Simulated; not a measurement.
# CuGe6: a trial structure relaxed, part 4 of 4

The task: take a trial cell of CuGe6 to zero force and stress.

DFT PBE, scalar-relativistic, plane waves, PAW. Earlier steps stand in the parts before.

### 5 Changed: mp_grid.shift [0.5, 0.5, 0.5], hubbard.sites [{species: Cu, l: d, u_eff: 2.0}], hubbard.double_counting fll

input.yaml reads:

```yaml
crystal:
  lattice:
    - [-3.5443175493, 3.5443175493, 3.5443175493]
    - [3.5443175493, -3.5443175493, 3.5443175493]
    - [3.5443175493, 3.5443175493, -3.5443175493]
  atoms:
    - { symbol: Cu, position: [0.0, 0.0, 0.0] }
    - { symbol: Ge, position: [0.0, 0.3336848357, 0.3336848357] }
    - { symbol: Ge, position: [0.0, 0.6663151643, 0.6663151643] }
    - { symbol: Ge, position: [0.3336848357, 0.0, 0.3336848357] }
    - { symbol: Ge, position: [0.6663151643, 0.0, 0.6663151643] }
    - { symbol: Ge, position: [0.3336848357, 0.3336848357, 0.0] }
    - { symbol: Ge, position: [0.6663151643, 0.6663151643, 0.0] }
basis:
  ecutwfc: 420
kpoints:
  mp_grid: { grid: [8, 8, 8], shift: [0.5, 0.5, 0.5] }
hamiltonian:
  xc: pbe
  hubbard: { sites: [{ species: Cu, l: d, u_eff: 2.0 }], double_counting: fll }
scf:
  occupations: { method: gaussian, width: 0.1 }
output:
  forces: true
  eigenvalues: true
  stress: true
relax:
  adjacent_minimum: "off"
  f_tol: 0.01
  max_steps: 80
  cell: { stress_tol: 0.05 }
```

On the command line:

```sh
$ dft run input.yaml --threads 1 --pin off --max-ram 2048MiB --backend cpu --events-out ev --progress --plain --runs-dir out
```

The log of the run:

```text
Warning: RAYON_NUM_THREADS=1 ignored (pool sized by the plan → 1); use --threads N
Cu: projections on atomic orbitals take those of the free atom [Ne] 3s2 3p6 3d10 4s1, of charge +0.00 (hamiltonian.pseudopotentials.projection_atoms); the dataset's partial waves leave at most 2.0e-6 of an orbital's norm unspanned inside its sphere
Ge: projections on atomic orbitals take those of the free atom [Ar] 3d10 4s2 4p2, of charge +0.00 (hamiltonian.pseudopotentials.projection_atoms); the dataset's partial waves leave at most 1.2e-6 of an orbital's norm unspanned inside its sphere
Engine: dft, aarch64-unknown-linux-gnu
Pseudopotentials: kind: paw
Pseudopotential: Cu, paw, valence charge 19, recommended cutoff 420 eV (normal), Cu.paw
Pseudopotential: Ge, paw, valence charge 14, recommended cutoff 420 eV (normal), Ge.paw
Functional definition: PBE
  parameter kappa = 0.804
  parameter beta = 0.06672455060314922
  exchange = pbe_x(kappa = kappa, mu = beta*pi^2/3)
  correlation = pbe_c(beta = beta)
Crystal: 7 atoms, lattice volume = 178.098 Å³
Basis set: ecut = 420 eV, 3511 PW (Γ), exchange–correlation on 90×90×90 points (8 copies of the dense FFT grid, shifted against one another)
Bands: 62, of which v1, the nominal top of the filled ones, is band 52 counted from 1 (51 counted from 0)
Symmetry: 48 space group operations
Space group: Im-3m (ITA 229), of the structure as read, at distance tolerance 5.6e-5 Å
k-points: 26 of 512
Non-local potential: Cu, projectors of the file, l = 0: 3, l = 1: 2, l = 2: 3, l = 3: 1
Non-local potential: Ge, projectors of the file, l = 0: 2, l = 1: 2, l = 2: 3, l = 3: 1
PAW form: soft (Blöchl's): semilocal exchange-correlation on the pseudo side does not see the compensation charge
PAW one-centre angular grid: Cu, 590 points (default); XC on 64 Gauss nodes
PAW one-centre angular grid: Ge, 590 points (default); XC on 64 Gauss nodes
Initial density: superposition of atomic densities (chi_scale 0.1, normalization cell, long waves of neutral atoms under a Hubbard term (reshape's long-wave potential 0.00 eV rms, cloud 2.52 Å wide))
Initial wavefunctions: pseudopotential atomic-orbital guess
Functional: x = pbe(κ = 0.804, μ = 0.2195149727645171), c = pbe(β = 0.06672455060314922)
SCF iter   1: F=—  HF=-32389.836768 eV  |F-HF|=—  |Δ(HF+E_count)|=         —  Δρ=5.72e-2  dr2=3.88e0  ethr=3.10e-3  ⟨swp⟩=6.3  Hψ=5697  notcnv=0
preconditioner: auto → Kerker (q_TF=auto, 2.490 Å⁻¹)  [metal: Δε(μ)=0.052 eV  Ē_g=19.596 eV  σ=0.100 eV  W_gap=0.29  n_scr=42 (ndim 8)  ℏωp=27.1 eV  f_vac=0.007  D(μ)=4.99/eV (n_scr^D=42)]
SCF iter   2: F=—  HF=-32389.773959 eV  |F-HF|=—  |Δ(HF+E_count)|=   6.28e-2  Δρ=3.74e-2  dr2=1.95e0  ethr=3.10e-3  ⟨swp⟩=2.2  Hψ=3413  notcnv=0  defer=67
SCF iter   3: F=—  HF=-32389.257963 eV  |F-HF|=—  |Δ(HF+E_count)|=   5.16e-1  Δρ=1.83e-2  dr2=5.15e-1  ethr=1.89e-3  ⟨swp⟩=2.2  Hψ=3408  notcnv=0  defer=63
SCF iter   4: F=—  HF=-32389.123615 eV  |F-HF|=—  |Δ(HF+E_count)|=   1.34e-1  Δρ=4.50e-3  dr2=6.36e-2  ethr=5.00e-4  ⟨swp⟩=2.0  Hψ=2338  notcnv=0  defer=73
SCF iter   5: F=—  HF=-32389.109746 eV  |F-HF|=—  |Δ(HF+E_count)|=   1.39e-2  Δρ=1.81e-3  dr2=9.42e-3  ethr=6.18e-5  ⟨swp⟩=2.2  Hψ=2160  notcnv=0  defer=73
SCF iter   6: F=—  HF=-32389.107449 eV  |F-HF|=—  |Δ(HF+E_count)|=   2.30e-3  Δρ=5.99e-4  dr2=1.26e-3  ethr=9.14e-6  ⟨swp⟩=2.0  Hψ=2540  notcnv=0  defer=73
SCF iter   7: F=—  HF=-32389.107905 eV  |F-HF|=—  |Δ(HF+E_count)|=   4.57e-4  Δρ=7.79e-4  dr2=9.25e-4  ethr=1.22e-6  ⟨swp⟩=2.0  Hψ=1999  notcnv=0  defer=73
SCF iter   8: F=—  HF=-32389.107824 eV  |F-HF|=—  |Δ(HF+E_count)|=   8.11e-5  Δρ=1.03e-4  dr2=2.89e-5  ethr=8.98e-7  ⟨swp⟩=2.0  Hψ=1790  notcnv=0  defer=73
SCF iter   9: F=—  HF=-32389.107887 eV  |F-HF|=—  |Δ(HF+E_count)|=   6.28e-5  Δρ=2.90e-5  dr2=2.85e-6  ethr=2.81e-8  ⟨swp⟩=2.0  Hψ=1935  notcnv=0  defer=73
SCF iter  10: F=—  HF=-32389.107889 eV  |F-HF|=—  |Δ(HF+E_count)|=   1.77e-6  Δρ=7.99e-6  dr2=2.04e-7  ethr=2.77e-9  ⟨swp⟩=2.0  Hψ=1998  notcnv=0  defer=73
SCF iter  11: F=-32389.107889 eV  HF=-32389.107889 eV  |F-HF|=2.77e-8  |Δ(HF+E_count)|=   1.35e-7  Δρ=4.63e-6  dr2=3.63e-8  ethr=9.71e-11  ⟨swp⟩=9.5  Hψ=5915  notcnv=0
SCF 1 converged in 11 iterations: F = -32389.107889 eV  dr2 = 3.63e-8
relax step   1: F+E_penalty+E_count = -32389.10788900 eV  Δ(F+E_penalty+E_count) = +0.000e0 eV  max|allowed force component| = 5.717e-3 eV/Å  Δτ_max = 0.0000 Å  P = +0.429 GPa  Ω = 178.098 Å³  (11 SCF iters, dr2 threshold 1.00e-7 eV, accepted)
Crystal: 7 atoms, lattice volume = 179.320 Å³
Initial density: handed on by an earlier stage of this run
Initial wavefunctions: those handed on with the density
iter 1 solved again at ethr=6.80e-7 eV; its pass at ethr=3.10e-3 eV (dr2=7.00e-4 eV) is discarded
SCF iter   1: F=—  HF=-32389.109865 eV  |F-HF|=—  |Δ(HF+E_count)|=         —  Δρ=7.63e-4  dr2=7.97e-4  ethr=6.80e-7  ⟨swp⟩=2.1  Hψ=6720  notcnv=0
preconditioner: auto → LDOS  [metal: Δε(μ)=0.021 eV  Ē_g=19.825 eV  σ=0.100 eV  W_gap=0.12  n_scr=42 (ndim 8)  ℏωp=27.0 eV  f_vac=0.015  D(μ)=5.50/eV (n_scr^D=42)  β→1.0]
SCF iter   2: F=—  HF=-32389.111386 eV  |F-HF|=—  |Δ(HF+E_count)|=   1.52e-3  Δρ=2.78e-3  dr2=9.17e-3  ethr=6.80e-7  ⟨swp⟩=3.0  Hψ=3064  notcnv=0  recentre
SCF iter   3: F=—  HF=-32389.109748 eV  |F-HF|=—  |Δ(HF+E_count)|=   1.64e-3  Δρ=2.67e-4  dr2=1.03e-4  ethr=6.80e-7  ⟨swp⟩=2.8  Hψ=3001  notcnv=0
SCF iter   4: F=—  HF=-32389.109782 eV  |F-HF|=—  |Δ(HF+E_count)|=   3.37e-5  Δρ=8.45e-5  dr2=1.07e-5  ethr=1.00e-7  ⟨swp⟩=2.0  Hψ=1901  notcnv=0
SCF iter   5: F=-32389.109780 eV  HF=-32389.109781 eV  |F-HF|=1.48e-7  |Δ(HF+E_count)|=   1.54e-6  Δρ=8.37e-6  dr2=1.82e-7  ethr=4.48e-10  ⟨swp⟩=4.1  Hψ=7100  notcnv=0
SCF 2 converged in 5 iterations: F = -32389.109780 eV  dr2 = 1.82e-7
relax step   2: F+E_penalty+E_count = -32389.10978041 eV  Δ(F+E_penalty+E_count) = -1.891e-3 eV  max|allowed force component| = 6.038e-3 eV/Å  Δτ_max = 0.0001 Å  P = +0.125 GPa  Ω = 179.320 Å³  energy of the carried Pulay correction = -2.148e-4 eV  (5 SCF iters, dr2 threshold 4.61e-7 eV, accepted)
Crystal: 7 atoms, lattice volume = 179.837 Å³
iter 1 solved again at ethr=1.13e-7 eV; its pass at ethr=3.10e-3 eV (dr2=1.16e-4 eV) is discarded
SCF iter   1: F=—  HF=-32389.109878 eV  |F-HF|=—  |Δ(HF+E_count)|=         —  Δρ=3.25e-4  dr2=1.36e-4  ethr=1.13e-7  ⟨swp⟩=2.1  Hψ=6703  notcnv=0
preconditioner: auto → LDOS  [metal: Δε(μ)=0.026 eV  Ē_g=19.814 eV  σ=0.100 eV  W_gap=0.14  n_scr=42 (ndim 8)  ℏωp=27.0 eV  f_vac=0.015  D(μ)=5.49/eV (n_scr^D=42)  β→1.0]
SCF iter   2: F=—  HF=-32389.110148 eV  |F-HF|=—  |Δ(HF+E_count)|=   2.70e-4  Δρ=1.15e-3  dr2=1.59e-3  ethr=1.13e-7  ⟨swp⟩=3.0  Hψ=3069  notcnv=0  recentre
SCF iter   3: F=—  HF=-32389.109866 eV  |F-HF|=—  |Δ(HF+E_count)|=   2.82e-4  Δρ=6.66e-5  dr2=6.40e-6  ethr=1.13e-7  ⟨swp⟩=2.8  Hψ=2999  notcnv=0
SCF iter   4: F=—  HF=-32389.109904 eV  |F-HF|=—  |Δ(HF+E_count)|=   3.74e-5  Δρ=3.48e-5  dr2=1.90e-6  ethr=6.21e-9  ⟨swp⟩=2.0  Hψ=2900  notcnv=0
SCF iter   5: F=—  HF=-32389.109903 eV  |F-HF|=—  |Δ(HF+E_count)|=   2.43e-7  Δρ=5.54e-6  dr2=7.22e-8  ethr=1.85e-9  ⟨swp⟩=2.0  Hψ=1874  notcnv=0
SCF iter   6: F=-32389.109903 eV  HF=-32389.109903 eV  |F-HF|=5.80e-9  |Δ(HF+E_count)|=   1.12e-8  Δρ=1.39e-6  dr2=2.58e-9  ethr=3.76e-11  ⟨swp⟩=4.8  Hψ=5428  notcnv=0
SCF 3 converged in 6 iterations: F = -32389.109903 eV  dr2 = 2.58e-9
relax step   3: F+E_penalty+E_count = -32389.10990343 eV  Δ(F+E_penalty+E_count) = -1.230e-4 eV  max|allowed force component| = 1.397e-3 eV/Å  Δτ_max = 0.0004 Å  P = +0.002 GPa  Ω = 179.837 Å³  energy of the carried Pulay correction = -3.052e-4 eV  (6 SCF iters, dr2 threshold 3.88e-8 eV, accepted)
Initial wavefunctions: pseudopotential atomic-orbital guess (no wavefunctions were taken with the density)
iter 1 solved again at ethr=1.58e-7 eV; its pass at ethr=3.10e-3 eV (dr2=1.63e-4 eV) is discarded
SCF iter   1: F=—  HF=-32389.102247 eV  |F-HF|=—  |Δ(HF+E_count)|=         —  Δρ=5.17e-4  dr2=1.20e-5  ethr=1.58e-7  ⟨swp⟩=3.0  Hψ=9473  notcnv=0
preconditioner: auto → LDOS  [metal: Δε(μ)=0.028 eV  Ē_g=19.814 eV  σ=0.100 eV  W_gap=0.15  n_scr=42 (ndim 8)  ℏωp=27.0 eV  f_vac=0.015  D(μ)=5.49/eV (n_scr^D=42)  β→1.0]
SCF iter   2: F=—  HF=-32389.110149 eV  |F-HF|=—  |Δ(HF+E_count)|=   7.90e-3  Δρ=1.42e-5  dr2=6.96e-7  ethr=1.16e-8  ⟨swp⟩=2.0  Hψ=2082  notcnv=0
SCF iter   3: F=—  HF=-32389.110205 eV  |F-HF|=—  |Δ(HF+E_count)|=   5.54e-5  Δρ=1.88e-5  dr2=5.13e-7  ethr=6.76e-10  ⟨swp⟩=2.3  Hψ=2767  notcnv=0
SCF iter   4: F=—  HF=-32389.110205 eV  |F-HF|=—  |Δ(HF+E_count)|=   2.32e-7  Δρ=3.53e-5  dr2=1.56e-6  ethr=4.98e-10  ⟨swp⟩=2.0  Hψ=2950  notcnv=0  recentre
SCF iter   5: F=—  HF=-32389.110205 eV  |F-HF|=—  |Δ(HF+E_count)|=   2.50e-7  Δρ=4.35e-6  dr2=2.79e-8  ethr=4.98e-10  ⟨swp⟩=2.0  Hψ=2948  notcnv=0
SCF iter   6: F=—  HF=-32389.110205 eV  |F-HF|=—  |Δ(HF+E_count)|=   2.66e-9  Δρ=1.53e-6  dr2=4.26e-9  ethr=2.71e-11  ⟨swp⟩=3.0  Hψ=3133  notcnv=0
SCF iter   7: F=—  HF=-32389.110205 eV  |F-HF|=—  |Δ(HF+E_count)|=   6.37e-9  Δρ=3.60e-7  dr2=1.26e-10  ethr=4.13e-12  ⟨swp⟩=2.0  Hψ=2071  notcnv=0
SCF iter   8: F=-32389.110205 eV  HF=-32389.110205 eV  |F-HF|=7.28e-12  |Δ(HF+E_count)|=  8.00e-11  Δρ=1.11e-7  dr2=1.54e-11  ethr=1.00e-12  ⟨swp⟩=4.0  Hψ=4895  notcnv=0
SCF 4 converged in 8 iterations: F = -32389.110205 eV  dr2 = 1.54e-11
relax step   4: F+E_penalty+E_count = -32389.11020479 eV  Δ(F+E_penalty+E_count) = -3.014e-4 eV  max|allowed force component| = 1.415e-3 eV/Å  Δτ_max = 0.0000 Å  P = +0.001 GPa  Ω = 179.837 Å³  stress off target by 1.37e-3 GPa  SCF on the basis re-selected at this cell (its energy is not comparable with the rows above)  (8 SCF iters)
basis re-selected at this cell: Δ(F+E_penalty+E_count) = -3.014e-4 eV, ΔP = -0.001 GPa vs the last step (what re-selecting the basis moved, of the pressure what is left beyond the Pulay correction that the steps carried, after the strain that the cell walked since its last selection, with what the two solves' SCF thresholds leave and, on support functions, any second-order correction that the steps lacked; it is no measure of the basis error at this ecutwfc). This SCF's stress stands 1.37e-3 GPa from its target on what of the cell is left free (relax.cell.stress_tol is 5.00e-2 GPa) and its largest allowed force component is 1.42e-3 eV/Å (relax.f_tol is 1.00e-2 eV/Å): within both
SCF converged after 8 iterations
Free energy (F): -32389.110205 eV
Harris-Foulkes:  -32389.110205 eV  (|F-HF|=7.28e-12)
Internal energy: -32389.082742 eV  (E = F + TS)
E sigma→0 (E₀):  -32389.096474 eV
Entropy (-TS):   -0.027462 eV (-3.923 meV/atom)
Fermi energy:    6.945300 eV
--- Per-component energies (eV) ---
  E_band       = -1608.585050
  E_kinetic    = 952.810140
  E_local      = -22025.000868  (includes V_loc(G=0)·N_el)
  E_nonlocal   = 2880.878413
  E_hartree    = 9686.971409
  E_xc         = -536.393677
  E_vxc        = -493.348429  (∫ρ·V_xc dr)
  E_hubbard    = 0.298940  (on-site DFT+U / exact-exchange correction)
  E_vhub       = -9.091336  (the Hubbard potential's part of the band-sum identity)
  E_paw        = -13759.920966  (= ΣΔE_a)
  E_vpaw       = -2288.778159  (= ΣTr[D̂ρ^β])
  E_aug_tail   = 0.001959  (compensation charges beyond the density's cutoff)
  E_ewald      = -9588.728093
  E_smearing   = -0.027462  (= −TS)
  E_closure    = -0.000000  (closes the sum)
  Σ components = -32389.110205   (vs F -32389.110205, Δ=0.00e0)
--- Forces (eV/Å), atoms counted from 1 ---
  atom   1  Cu     0.00000000    -0.00000000    -0.00000000
  atom   2  Ge     0.00141518    -0.00000000    -0.00000000
  atom   3  Ge    -0.00141518     0.00000000    -0.00000000
  atom   4  Ge     0.00000000     0.00141518     0.00000000
  atom   5  Ge    -0.00000000    -0.00141518    -0.00000000
  atom   6  Ge     0.00000000    -0.00000000     0.00141518
  atom   7  Ge     0.00000000     0.00000000    -0.00141518
  max |Σ_I F_I| component: 1.56e-17 eV/Å
--- Stress (GPa, compression-positive) ---
        0.001372      -0.000000      -0.000000
        0.000000       0.001372      -0.000000
        0.000000      -0.000000       0.001372
  P = ⅓ Tr σ = 0.0014 GPa (0.014 kbar)
--- Band table (eV; the first three rows and the last of 26) ---
  k-point 0: bands = ["-106.5871", "-63.9688", "-63.9688", "-63.9688", "-18.1470", "-18.1328", "-18.1328", "-18.0276", "-18.0276", "-18.0245", "-18.0235", "-18.0235", "-18.0214", "-18.0208", "-18.0206", "-18.0206", "-18.0196", "-18.0196", "-18.0106", "-18.0074", "-18.0053", "-18.0053", "-18.0046", "-18.0046", "-18.0024", "-17.9142", "-17.9133", "-17.9133", "-17.8919", "-17.8919", "-17.8912", "-17.8335", "-17.8313", "-17.8313", "-4.2594", "-2.0477", "-2.0477", "-0.5594", "0.0597", "0.0597", "1.9110", "1.9292", "1.9292", "1.9782", "1.9782", "2.0251", "4.7171", "4.7171", "4.9465", "6.4730", "6.6846", "6.6846", "6.8633", "6.8633", "7.1962", "8.7980", "8.7980", "10.9416", "11.0478", "11.0478", "11.4098", "11.5431"]
  k-point 1: bands = ["-106.5871", "-63.9688", "-63.9688", "-63.9688", "-18.1436", "-18.1332", "-18.1331", "-18.0301", "-18.0278", "-18.0273", "-18.0244", "-18.0239", "-18.0223", "-18.0203", "-18.0200", "-18.0197", "-18.0165", "-18.0157", "-18.0123", "-18.0065", "-18.0064", "-18.0061", "-18.0055", "-18.0052", "-18.0011", "-17.9119", "-17.9098", "-17.9085", "-17.8959", "-17.8947", "-17.8931", "-17.8368", "-17.8312", "-17.8310", "-4.0396", "-2.2682", "-2.1678", "-1.0918", "0.0340", "0.1616", "1.8944", "1.9464", "1.9820", "2.0294", "2.3087", "2.7094", "4.5238", "4.8090", "5.2703", "5.7692", "6.1740", "6.9085", "7.1030", "7.4024", "7.6155", "8.6388", "8.6552", "10.0533", "10.4396", "10.4908", "10.9740", "11.9997"]
  k-point 2: bands = ["-106.5871", "-63.9688", "-63.9688", "-63.9688", "-18.1397", "-18.1338", "-18.1335", "-18.0332", "-18.0292", "-18.0281", "-18.0241", "-18.0239", "-18.0227", "-18.0203", "-18.0196", "-18.0191", "-18.0158", "-18.0138", "-18.0099", "-18.0083", "-18.0069", "-18.0063", "-18.0057", "-18.0048", "-18.0002", "-17.9087", "-17.9053", "-17.9040", "-17.9001", "-17.8985", "-17.8959", "-17.8402", "-17.8311", "-17.8307", "-3.6878", "-2.6851", "-2.2720", "-1.4089", "-0.0051", "0.2350", "1.8644", "1.9156", "2.0044", "2.0435", "2.9226", "3.4539", "4.3728", "4.6871", "5.1187", "5.5480", "5.9040", "6.9109", "7.5091", "7.8314", "8.1715", "8.2888", "8.7094", "9.4413", "9.7998", "10.1728", "10.2876", "11.7715"]
  k-point 25: bands = ["-106.5871", "-63.9688", "-63.9688", "-63.9688", "-18.1468", "-18.1334", "-18.1333", "-18.0259", "-18.0258", "-18.0258", "-18.0237", "-18.0230", "-18.0221", "-18.0221", "-18.0217", "-18.0210", "-18.0202", "-18.0202", "-18.0148", "-18.0135", "-18.0026", "-18.0025", "-18.0013", "-18.0013", "-18.0012", "-17.9156", "-17.9145", "-17.9145", "-17.8909", "-17.8909", "-17.8900", "-17.8320", "-17.8314", "-17.8314", "-3.2655", "-2.7783", "-2.7023", "-0.3793", "-0.3685", "-0.3685", "1.7574", "1.7863", "1.9803", "2.0381", "2.0381", "2.0423", "4.9649", "4.9649", "5.1756", "7.3127", "7.5106", "7.5106", "7.9456", "8.5389", "8.5612", "8.8098", "8.8098", "10.1578", "10.1578", "10.7155", "10.8623", "10.8623"]
Occupation matrices written to <dir>
--- Relaxed structure (3 steps of the walk, 3 accepted, 1 SCFs on fresh bases) ---
  F+E_penalty+E_count = -32389.11020479 eV   max|allowed force component| = 1.415e-3 eV/Å   (the final SCF, on the basis selected at the relaxed cell)
  cell:  # Å, volume = 179.8367 Å³
    - [-3.5558170444251127, 3.5558170444251127, 3.5558170444251127]
    - [3.5558170444251127, -3.5558170444251127, 3.5558170444251127]
    - [3.5558170444251127, 3.5558170444251127, -3.5558170444251127]
  atoms:
    - { symbol: Cu, position: [5.078135595552282e-36, -3.2774861976893536e-21, -1.0924953992297747e-21] }
    - { symbol: Ge, position: [4.363435030252331e-35, 0.33372370113532673, 0.33372370113532673] }
    - { symbol: Ge, position: [-3.987276837989199e-35, 0.6662762988646733, 0.6662762988646733] }
    - { symbol: Ge, position: [0.33372370113532673, -3.277486197689431e-21, 0.33372370113532673] }
    - { symbol: Ge, position: [0.6662762988646733, -3.277486197689357e-21, 0.6662762988646733] }
    - { symbol: Ge, position: [0.33372370113532673, 0.33372370113532673, -1.0924953992298488e-21] }
    - { symbol: Ge, position: [0.6662762988646733, 0.6662762988646733, -1.0924953992298616e-21] }
```

Run time: 79 s. Hardware: 1 thread of Arm Neoverse V2, shared host; peak memory 0.72 GiB.

```
    run     ending                                         energy change  pressure (GPa)  gap (eV)  force (eV/Å)  cycles  time
 step 4  converged                                                     0             0.0      0.00          0.00       -  77 s
variant  converged  +46.6 meV/atom (U changed: no physical gain or loss)             0.0      0.00          0.00       -  79 s
```

Changing the k-point mesh and Hubbard U moves the energy by +46.6 meV/atom, and the final volume goes from 179.32 to 179.84 Å³. The U term adds an energy of its own, so the shift says nothing about which run is better.

### 6 Summary of results

What follows sums up all 4 parts. Changes of volume or cell count from the first structure of part 1.

| quantity | value |
| --- | --- |
| symmetry at the end (tolerance 0.05 Å) | space group Im-3m (No. 229) |
| conventional cell | a = 7.105 Å, b = 7.105 Å, c = 7.105 Å, α = 90.00°, β = 90.00°, γ = 90.00° |
| volume | 25.62 Å³/atom |
| energy over the elements | +0.81 eV/atom |
| gap on the mesh | none (metal) |

In words: The space group Im-3m (No. 229) is kept, and the volume per atom grows by 4.7 % from the first guess. The formation energy is positive, so the separate elements lie lower. No finished test with a distortion of lower symmetry is shown, so the end may be a saddle point.
